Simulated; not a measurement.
## CsNiN: relaxation of cell and atoms with PBE

The system is CsNiN.

```
Cs Ni N
1.0
     5.53697    0.00000    0.00000
    -2.76848    4.79515    0.00000
     0.00000    0.00000    3.44666
Cs Ni N
1 1 1
Direct
  0.66667 0.33333 0.50000
  0.33333 0.66667 0.00000
  0.33333 0.66667 0.50000
```

The cell comes from a database or a generator and needn't be the stable form of this composition.

```yaml
Program: an electronic-structure code
Task: relaxation of cell and atoms
Functional: PBE
Potentials_or_basis: built-in PAW
Cutoff: "420 eV (not typed: the program's choice for these potentials)"
k_mesh: 6 × 6 × 8
Occupations: fermi-dirac, width 0.05 eV
Spin: collinear spin, ferromagnetic start
Starting_moments: "[0.0, 1.0, 0.0] μB"
Target_pressure: 5 GPa
Target_pressure_GPa: 5
```

```json
{"Relaxed volume": "25.78 Å³/atom", "Relaxed cell": "a = 5.120 Å, b = 5.120 Å, c = 3.406 Å, α = 90.00°, β = 90.00°, γ = 120.00°", "Space group after relaxing (to 0.05 Å)": "P-6m2 (No. 187)", "Energy change on relaxing (the enthalpy is what falls)": "+64.3 meV/atom", "Ionic steps": "8", "Pressure after relaxing": "5.0 GPa", "Band gap on the k mesh": "none (metal or under the smearing width)", "Net moment": "0.00 μB per cell", "Absolute moment": "0.00 μB per cell"}
```

The path:
```tsv
step	energy change (eV)	largest force (eV/Å)	volume (Å³)
1	0.0000	0.0000	91.51
2	0.0720	0.0000	82.26
3	0.2270	0.0000	76.18
4	0.1776	0.0000	77.69
5	0.1825	0.0000	77.53
6	0.1873	0.0000	77.53
7	0.1929	0.0000	77.35
8	0.1930	0.0000	77.35
```

Final structure:
```cif
data_structure
_symmetry_space_group_name_H-M 'P 1'
_symmetry_Int_Tables_number 1
_cell_length_a 5.1204
_cell_length_b 5.1204
_cell_length_c 3.4065
_cell_angle_alpha 90.000
_cell_angle_beta 90.000
_cell_angle_gamma 120.000
_cell_volume 77.35
loop_
_atom_site_label
_atom_site_type_symbol
_atom_site_fract_x
_atom_site_fract_y
_atom_site_fract_z
_atom_site_occupancy
Cs1 Cs 0.66667 0.33333 0.50000 1
Ni1 Ni 0.33333 0.66667 0.00000 1
N1 N 0.33333 0.66667 0.50000 1
```

Levels at points of the mesh, in eV from the Fermi level:
Spin up:
| k point | band 12 | band 13 | band 14 | band 15 | band 16 | band 17 | band 18 | band 19 | band 20 | band 21 |
| --- | --- | --- | --- | --- | --- | --- | --- | --- | --- | --- |
| (0.00, 0.00, 0.00) | -2.22 | -2.14 | -1.93 | -1.93 | -1.07 | -1.07 | 2.37 | 3.85 | 5.85 | 5.85 |
| (0.00, 0.00, -0.50) | -4.07 | -1.25 | -1.25 | -0.79 | 1.39 | 1.39 | 3.43 | 3.43 | 5.08 | 6.38 |
| (0.00, -0.50, 0.00) | -1.93 | -1.89 | -1.77 | -1.52 | -1.25 | -1.15 | 2.82 | 3.76 | 5.25 | 6.35 |
| (0.00, -0.50, -0.50) | -3.81 | -1.38 | -1.15 | -1.11 | 1.42 | 1.60 | 2.49 | 2.98 | 5.65 | 6.79 |
Spin down:
| k point | band 12 | band 13 | band 14 | band 15 | band 16 | band 17 | band 18 | band 19 | band 20 | band 21 |
| --- | --- | --- | --- | --- | --- | --- | --- | --- | --- | --- |
| (0.00, 0.00, 0.00) | -2.22 | -2.14 | -1.93 | -1.93 | -1.07 | -1.07 | 2.37 | 3.85 | 5.85 | 5.85 |
| (0.00, 0.00, -0.50) | -4.07 | -1.25 | -1.25 | -0.79 | 1.39 | 1.39 | 3.43 | 3.43 | 5.08 | 6.38 |
| (0.00, -0.50, 0.00) | -1.93 | -1.89 | -1.77 | -1.52 | -1.25 | -1.15 | 2.82 | 3.76 | 5.25 | 6.35 |
| (0.00, -0.50, -0.50) | -3.81 | -1.38 | -1.15 | -1.11 | 1.42 | 1.60 | 2.49 | 2.98 | 5.65 | 6.79 |

It took 99 s on 2 threads of Arm Neoverse V2 (shared host), peak memory 0.5 GiB.

Caveat: the volume moved by over 15 %; the plane-wave basis is chosen anew once the cell has moved, so the energies of steps on either side of that aren't comparable; the starting moments weren't kept. With open d or f shells a metallic result of PBE can be an artefact of self-interaction; +U or a hybrid may open a gap.
